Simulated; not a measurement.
# GaNH₃+ (singlet): correlated methods under varied settings

Aim: run GaNH₃+ (singlet) at one geometry under a spread of methods and options, and see what each costs and gives.

Computed with an electronic-structure code, Gaussian basis. Level: the settings change from run to run.

23 further runs of the same task are left out: 2 for a known fault of the program, 8 that didn't finish, 13 set aside as unsound or not needed.

### 1 The geometry

The geometry is a PBE0/def2-TZVP stationary point (not a proven minimum) of the parent state, kept for this charge and spin. No spin-orbit coupling is included. The filled d shell of Ga may be among the frozen orbitals whatever the setting's name suggests; the logs give the count.

5 atoms, charge 1, spin multiplicity 1.

Atoms are counted from 1 here; the program's logs count them from 0.

Bond lengths: N1–Ga2 1.826 Å, N1–H3 1.008 Å, N1–H4 1.006 Å, Ga2–H5 1.594 Å. Angles: Ga2–N1–H3 123.9°, Ga2–N1–H4 124.2°, H3–N1–H4 111.9°, N1–Ga2–H5 116.9°.

### 2 CISD/cc-pVDZ

in.yaml reads:

```yaml
crystal:
  periodic: [false, false, false]
  atoms:
    - {symbol: N, position_ang: [0.000000, -0.077978, 1.481722]}
    - {symbol: Ga, position_ang: [0.000000, 0.038326, -0.340129]}
    - {symbol: H, position_ang: [0.000000, -0.949104, 1.989085]}
    - {symbol: H, position_ang: [0.000000, 0.715757, 2.099370]}
    - {symbol: H, position_ang: [0.000000, -1.334192, -1.151029]}
basis:
  gaussian: {orbitals: cc-pVDZ}
total_charge: 1
correlation: {active_space: {ras: {orbitals: [5, 0, 36], electrons: 10, max_holes: 2, max_particles: 2}, fixed_orbitals: true}}
scf: {lower_state_search: off}
```

On the command line:

```
$ dft run in.yaml --threads 1 --pin off --events-out ev --progress --plain --max-ram 2393MiB
```

The program printed:

```text
Functional definition: HF
  name "HF"
  cite "Fock, Z. Phys. 61, 126 (1930) doi:10.1007/BF01340294"
  parent pbe
  exchange = exact_x
  correlation = 0
these checks for a lower state are left out or cut short: stability, starts, cluster_reference, orbital_swaps, neighbouring_geometries, increment
587 factors; integrals over basis functions are off by at most 1.4e-3 eV
mean field evaluation 1: about -53845.7579 eV, gradient 6.1e1 eV
mean field evaluation 2: about -53845.7627 eV, gradient 6.1e1 eV
mean field evaluation 4: about -53854.3414 eV, gradient 3.9e0 eV
mean field evaluation 8: about -53854.4069 eV, gradient 7.3e-4 eV
mean field -53854.40690457 eV, -1979.1129499149 hartree, gradient 2.8e-6 eV, S^2 0.000000; 0 other end points of the search recorded, 0 dependent functions left out
reference -53854.40690457 eV, -1979.1129499149 hartree; 20, 20 occupied and 36, 36 virtual orbitals, 587 factors
state -53860.63913085 eV, -1979.3419800063 hartree
Total energy: -53860.63913085 eV, -1979.3419800063 hartree
Checks for a lower state left out: stability, starts, cluster_reference, orbital_swaps, neighbouring_geometries, increment
```

Run time: 0.9 s. Hardware: 1 thread of Arm Neoverse V2, shared host.

From the report: 24,101 determinants.

### 3 CCSD(T) on RHF/def2-SVP

in.yaml, as its differences from that of step 2:

```diff
@@ -9,5 +9,6 @@
 basis:
-  gaussian: {orbitals: cc-pVDZ}
+  gaussian: {orbitals: def2-SVP, fitting: {mean_field: def2-universal-jkfit}}
 total_charge: 1
-correlation: {active_space: {ras: {orbitals: [5, 0, 36], electrons: 10, max_holes: 2, max_particles: 2}, fixed_orbitals: true}}
-scf: {lower_state_search: off}
+magnetization: {spin_polarized: false}
+correlation: {method: ccsd_t, electrons: outside_noble_gas, diis_vectors: 4}
+output: {forces: true}
```

Launched as before.

The program printed:

```text
Functional definition: HF
  name "HF"
  cite "Fock, Z. Phys. 61, 126 (1930) doi:10.1007/BF01340294"
  parent pbe
  exchange = exact_x
  correlation = 0
397 factors; integrals over basis functions are off by at most 4.0e-1 eV
mean field evaluation 1: about -53838.7648 eV, gradient 6.1e1 eV
mean field evaluation 2: about -53841.8743 eV, gradient 4.8e1 eV
mean field evaluation 4: about -53847.3510 eV, gradient 1.4e0 eV
mean field evaluation 8: about -53847.3562 eV, gradient 1.5e-6 eV
mean field evaluation 16: about -53845.7807 eV, gradient 2.0e1 eV
mean field evaluation 32: about -53836.5353 eV, gradient 4.8e0 eV
mean field -53847.35618830 eV, -1978.8538408711 hartree, gradient 1.5e-6 eV, S^2 0.000000; 1 other end points of the search recorded, 0 dependent functions left out
15 core orbitals not correlated: weight in the atoms' cores, before any rotation towards them, 0.989 or more for the frozen orbitals, at most 0.021 for the correlated occupied ones
reference -53847.35618830 eV, -1978.8538408711 hartree; 5, 5 occupied and 41, 41 virtual orbitals, 397 factors
second order -6.19863618 eV of doubles, -0.00000000 eV of singles
cycle   1  -6.46520671 eV  change   -2.7e-1 eV  update   8.0e-2
cycle   2  -6.68079783 eV  change   -2.2e-1 eV  update   2.9e-2
cycle   3  -6.76836993 eV  change   -8.8e-2 eV  update   1.9e-2
cycle   4  -6.76347080 eV  change    4.9e-3 eV  update   6.1e-3
cycle   5  -6.76183108 eV  change    1.6e-3 eV  update   2.6e-3
cycle   6  -6.76160469 eV  change    2.3e-4 eV  update   9.7e-4
cycle   7  -6.76149024 eV  change    1.1e-4 eV  update   4.1e-4
cycle   8  -6.76189128 eV  change   -4.0e-4 eV  update   1.6e-4
cycle   9  -6.76202648 eV  change   -1.4e-4 eV  update   6.3e-5
cycle  10  -6.76208080 eV  change   -5.4e-5 eV  update   2.7e-5
cycle  11  -6.76210479 eV  change   -2.4e-5 eV  update   1.2e-5
cycle  12  -6.76210585 eV  change   -1.1e-6 eV  update   5.9e-6
cycle  13  -6.76210700 eV  change   -1.2e-6 eV  update   2.3e-6
perturbative correction -0.19349132 eV, -0.0071106750 hartree
the calculation of the forces begins
Total energy: -53854.31178663 eV, -1979.1094543949 hartree
Atom 0 at     0.000000    -0.077978     1.481722 Å, force     0.000000     1.694257    -1.608332 eV/Å
Atom 1 at     0.000000     0.038326    -0.340129 Å, force    -0.000000    -2.247249     1.893786 eV/Å
Atom 2 at     0.000000    -0.949104     1.989085 Å, force    -0.000000    -0.761796    -0.025779 eV/Å
Atom 3 at     0.000000     0.715757     2.099370 Å, force     0.000000     0.439761     0.539826 eV/Å
Atom 4 at     0.000000    -1.334192    -1.151029 Å, force     0.000000     0.875027    -0.799501 eV/Å
Dipole moment:     0.000000     0.284773    -0.148469 e Å
```

Run time: 1.4 s. Hardware: 1 thread of Arm Neoverse V2, shared host.

From the report: correlation -6.9556 eV; T1 0.023; largest double amplitude 0.07.

### 4 CCSD on RHF/6-31G

in.yaml, as its differences from that of step 3:

```diff
@@ -9,6 +9,8 @@
 basis:
-  gaussian: {orbitals: def2-SVP, fitting: {mean_field: def2-universal-jkfit}}
+  gaussian: {orbitals: 6-31G}
 total_charge: 1
 magnetization: {spin_polarized: false}
-correlation: {method: ccsd_t, electrons: outside_noble_gas, diis_vectors: 4}
+correlation: {method: ccsd, electrons: all}
+accuracy: high
+scf: {lower_state_search: light}
 output: {forces: true}
```

Same command.

The program printed:

```text
Functional definition: HF
  name "HF"
  cite "Fock, Z. Phys. 61, 126 (1930) doi:10.1007/BF01340294"
  parent pbe
  exchange = exact_x
  correlation = 0
854 factors; integrals over basis functions are off by at most 7.0e-9 eV
mean field evaluation 1: about -53837.3933 eV, gradient 6.1e1 eV
mean field evaluation 2: about -53837.4440 eV, gradient 6.1e1 eV
mean field evaluation 4: about -53845.8874 eV, gradient 3.7e0 eV
mean field evaluation 8: about -53845.9662 eV, gradient 1.1e-1 eV
mean field evaluation 16: about -53845.9664 eV, gradient 8.5e-9 eV
mean field evaluation 32: about -53831.2406 eV, gradient 1.9e1 eV
mean field -53845.96638290 eV, -1978.8027664646 hartree, gradient 8.5e-9 eV, S^2 0.000000; 1 other end points of the search recorded, 0 dependent functions left out
reference -53845.96638290 eV, -1978.8027664646 hartree; 20, 20 occupied and 24, 24 virtual orbitals, 854 factors
second order -10.10370828 eV of doubles, -0.00000000 eV of singles
cycle   1  -9.40357066 eV  change    7.0e-1 eV  update   9.9e-2
cycle   2  -9.83453363 eV  change   -4.3e-1 eV  update   3.6e-2
cycle   3  -9.93921122 eV  change   -1.0e-1 eV  update   2.3e-2
cycle   4  -9.90718808 eV  change    3.2e-2 eV  update   6.1e-3
cycle   5  -9.91308403 eV  change   -5.9e-3 eV  update   3.0e-3
cycle   6  -9.91322025 eV  change   -1.4e-4 eV  update   9.7e-4
cycle   7  -9.91245483 eV  change    7.7e-4 eV  update   3.8e-4
cycle   8  -9.91264928 eV  change   -1.9e-4 eV  update   1.4e-4
cycle   9  -9.91268614 eV  change   -3.7e-5 eV  update   4.8e-5
cycle  10  -9.91267478 eV  change    1.1e-5 eV  update   1.7e-5
cycle  11  -9.91269018 eV  change   -1.5e-5 eV  update   6.7e-6
cycle  12  -9.91269360 eV  change   -3.4e-6 eV  update   1.9e-6
cycle  13  -9.91269353 eV  change    7.5e-8 eV  update   7.9e-7
cycle  14  -9.91269402 eV  change   -5.0e-7 eV  update   2.7e-7
cycle  15  -9.91269370 eV  change    3.2e-7 eV  update   1.1e-7
cycle  16  -9.91269372 eV  change   -1.7e-8 eV  update   3.9e-8
cycle  17  -9.91269257 eV  change    1.1e-6 eV  update   1.3e-7
cycle  18  -9.91269253 eV  change    4.7e-8 eV  update   5.6e-8
cycle  19  -9.91269244 eV  change    8.9e-8 eV  update   2.0e-8
cycle  20  -9.91269242 eV  change    1.5e-8 eV  update   7.3e-9
cycle  21  -9.91269243 eV  change   -4.8e-9 eV  update   2.1e-9
the calculation of the forces begins
Total energy: -53855.87907532 eV, -1979.1670511922 hartree
Atom 0 at     0.000000    -0.077978     1.481722 Å, force    -0.000000     1.710011    -1.416313 eV/Å
Atom 1 at     0.000000     0.038326    -0.340129 Å, force     0.000000    -2.124024     1.950701 eV/Å
Atom 2 at     0.000000    -0.949104     1.989085 Å, force     0.000000    -0.707285    -0.124219 eV/Å
Atom 3 at     0.000000     0.715757     2.099370 Å, force    -0.000000     0.393371     0.481463 eV/Å
Atom 4 at     0.000000    -1.334192    -1.151029 Å, force    -0.000000     0.727927    -0.891633 eV/Å
Dipole moment:    -0.000000     0.271296    -0.145249 e Å
```

Run time: 8 s. Hardware: 1 thread of Arm Neoverse V2, shared host.

From the report: correlation -9.9127 eV; T1 0.014; largest double amplitude 0.07.

### 5 CCSD on UHF/cc-pVDZ

in.yaml, as its differences from that of step 4:

```diff
@@ -9,8 +9,6 @@
 basis:
-  gaussian: {orbitals: 6-31G}
+  gaussian: {orbitals: cc-pVDZ}
 total_charge: 1
-magnetization: {spin_polarized: false}
-correlation: {method: ccsd, electrons: all}
-accuracy: high
-scf: {lower_state_search: light}
-output: {forces: true}
+magnetization: {spin_polarized: true, initial_magnetization: 0}
+hamiltonian: {pseudopotentials: {relativity: none}}
+correlation: {method: ccsd, electrons: outside_noble_gas}
```

The command is unchanged.

The program printed:

```text
Functional definition: HF
  name "HF"
  cite "Fock, Z. Phys. 61, 126 (1930) doi:10.1007/BF01340294"
  parent pbe
  exchange = exact_x
  correlation = 0
587 factors; integrals over basis functions are off by at most 1.4e-3 eV
mean field evaluation 1: about -53845.7579 eV, gradient 4.3e1 eV
mean field evaluation 2: about -53845.7627 eV, gradient 4.3e1 eV
mean field evaluation 4: about -53854.3414 eV, gradient 2.8e0 eV
mean field evaluation 8: about -53854.4068 eV, gradient 5.4e-2 eV
mean field evaluation 16: about -53854.3965 eV, gradient 4.8e-1 eV
mean field evaluation 32: about -53852.7784 eV, gradient 7.2e0 eV
mean field evaluation 64: about -53848.0388 eV, gradient 1.9e0 eV
mean field evaluation 96: about -53853.9813 eV, gradient 6.7e-4 eV
mean field evaluation 128: about -53847.9422 eV, gradient 2.0e0 eV
mean field evaluation 160: about -53847.0309 eV, gradient 2.7e-3 eV
mean field evaluation 192: about -53847.5716 eV, gradient 2.3e0 eV
mean field evaluation 224: about -53853.9758 eV, gradient 3.3e-2 eV
mean field -53854.40690457 eV, -1979.1129499149 hartree, gradient 2.1e-6 eV, S^2 0.000000; 6 other end points of the search recorded, 0 dependent functions left out
determinant -53854.40690457 eV, -1979.1129499149 hartree, with singles and doubles -53861.17515995 eV, -1979.3616787125 hartree
determinant -53853.98134593 eV, -1979.0973109234 hartree, with singles and doubles -53859.52778426 eV, -1979.3011387723 hartree
15 core orbitals not correlated: weight in the atoms' cores, before any rotation towards them, 0.985 or more for the frozen orbitals, at most 0.020 for the correlated occupied ones
reference -53854.40690457 eV, -1979.1129499149 hartree; 5, 5 occupied and 36, 36 virtual orbitals, 587 factors
second order -6.20011369 eV of doubles, -0.00000000 eV of singles
cycle   1  -6.76840329 eV  change   -1.5e-4 eV  update   9.8e-4
cycle   2  -6.76841881 eV  change   -1.6e-5 eV  update   5.9e-4
cycle   3  -6.76828341 eV  change    1.4e-4 eV  update   3.5e-4
cycle   4  -6.76831527 eV  change   -3.2e-5 eV  update   7.9e-5
cycle   5  -6.76843360 eV  change   -1.2e-4 eV  update   2.7e-5
cycle   6  -6.76847948 eV  change   -4.6e-5 eV  update   8.6e-6
cycle   7  -6.76848218 eV  change   -2.7e-6 eV  update   2.9e-6
Total energy: -53861.17538675 eV, -1979.3616870472 hartree
```

Wall time 3.8 s (1 thread of Arm Neoverse V2, shared host).

From the report: ⟨S²⟩ of the determinant 0.000 (pure singlet: 0.00); correlation -6.7685 eV; T1 0.022; largest double amplitude 0.07.

### 6 CCSD/def2-SVPD

in.yaml, as its differences from that of step 5:

```diff
@@ -9,6 +9,7 @@
 basis:
-  gaussian: {orbitals: cc-pVDZ}
+  gaussian: {orbitals: def2-SVPD}
 total_charge: 1
-magnetization: {spin_polarized: true, initial_magnetization: 0}
-hamiltonian: {pseudopotentials: {relativity: none}}
+magnetization: {spin_polarized: false}
+hamiltonian: {xc: {name: B3LYP}}
 correlation: {method: ccsd, electrons: outside_noble_gas}
+scf: {lower_state_search: full}
```

Launched as before.

The program printed:

```text
Functional definition: B3LYP
  name "B3LYP"
  cite "Stephens, Devlin, Chabalowski & Frisch, J. Phys. Chem. 98, 11623 (1994) doi:10.1021/j100096a001"
  cite "Becke, Phys. Rev. A 38, 3098 (1988) doi:10.1103/PhysRevA.38.3098"
  cite "Lee, Yang & Parr, Phys. Rev. B 37, 785 (1988) doi:10.1103/PhysRevB.37.785"
  cite "Vosko, Wilk & Nusair, Can. J. Phys. 58, 1200 (1980) doi:10.1139/p80-159"
  parameter a0 = 0.2
  parameter ax = 0.72
  parameter ac = 0.81
  exchange = (1 - a0 - ax)*slater_x + ax*b88_x + a0*exact_x
  correlation = (1 - ac)*vwn_rpa_c + ac*lyp_c
795 factors; integrals over basis functions are off by at most 1.3e-3 eV
mean field evaluation 1: about -53881.3988 eV, gradient 9.8e1 eV
mean field evaluation 2: about -53881.4151 eV, gradient 9.8e1 eV
mean field evaluation 4: about -53898.2434 eV, gradient 3.2e1 eV
mean field evaluation 8: about -53901.8299 eV, gradient 6.8e-1 eV
mean field evaluation 16: about -53901.8343 eV, gradient 6.7e-5 eV
mean field evaluation 32: about -53846.5606 eV, gradient 4.9e1 eV
mean field -53901.83426354 eV, -1980.8558732096 hartree, gradient 5.0e-7 eV, S^2 0.000000; 2 other end points of the search recorded, 0 dependent functions left out
15 core orbitals not correlated: weight in the atoms' cores, before any rotation towards them, 0.981 or more for the frozen orbitals, at most 0.019 for the correlated occupied ones
reference -53846.88069019 eV, -1978.8363666378 hartree; 5, 5 occupied and 62, 62 virtual orbitals, 795 factors
second order -6.88256269 eV of doubles, -0.33966885 eV of singles
cycle   1  -7.12622647 eV  change    8.4e-2 eV  update   8.7e-2
cycle   2  -7.33711761 eV  change   -2.1e-1 eV  update   3.7e-2
cycle   3  -7.43564158 eV  change   -9.9e-2 eV  update   1.2e-2
cycle   4  -7.43709628 eV  change   -1.5e-3 eV  update   3.7e-3
cycle   5  -7.43785735 eV  change   -7.6e-4 eV  update   1.7e-3
cycle   6  -7.43799659 eV  change   -1.4e-4 eV  update   7.3e-4
cycle   7  -7.43772372 eV  change    2.7e-4 eV  update   3.1e-4
cycle   8  -7.43773263 eV  change   -8.9e-6 eV  update   8.9e-5
cycle   9  -7.43772356 eV  change    9.1e-6 eV  update   2.9e-5
cycle  10  -7.43771344 eV  change    1.0e-5 eV  update   9.5e-6
Total energy: -53854.31840363 eV, -1979.1096975651 hartree
```

It took 3.8 s on 1 thread of Arm Neoverse V2, shared host.

From the report: correlation -7.4377 eV; T1 0.021; largest double amplitude 0.07. The orbitals are Kohn-Sham ones, so correlation energy and T1 don't compare with those on Hartree-Fock orbitals.

(Part 1 of 2 ends here.)
